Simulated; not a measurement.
**SbPb: equation of state with PBE**

Crystal: SbPb.

```
Pb Sb
1.0
     2.07582   -2.68033    0.00000
     2.07582    2.68033    0.00000
     0.00000    0.00000    5.45348
Pb Sb
1 1
Direct
  0.00000 0.00000 0.00000
  0.50000 0.50000 0.50000
```

The cell comes from a database or a generator and needn't be the stable form of this composition.

```yaml
Program: an electronic-structure code
Task: equation of state
Functional: PBE
Potentials_or_basis: all-electron LAPW, scalar-relativistic
Basis_error_allowed: 0.0005 eV/atom
k_mesh: 8 × 8 × 5
Occupations: fermi-dirac, width 0.05 eV
Spin: no spin polarisation
```

```json
{"Equilibrium volume": "29.90 Å³/atom", "Bulk modulus at fixed shape and positions": "48 GPa", "Pressure derivative of the bulk modulus": "4.8"}
```

Energy against volume, from the lowest point:
| volume (Å³/atom) | energy (meV/atom) |
| --- | --- |
| 28.522 | 10.13 |
| 29.129 | 2.94 |
| 29.736 | 0.00 |
| 30.342 | 0.83 |
| 30.949 | 5.02 |
| 31.556 | 12.20 |
| 32.163 | 22.04 |

All runs of the series together: 3 min on 1 thread of Arm Neoverse V1, on a shared host.

Caveat: the cell was scaled at fixed shape and fractional positions, which overstates the stiffness of a crystal with free parameters, most of all of layers and chains. Spin-orbit coupling is left out, which matters for the levels of Pb, Sb.
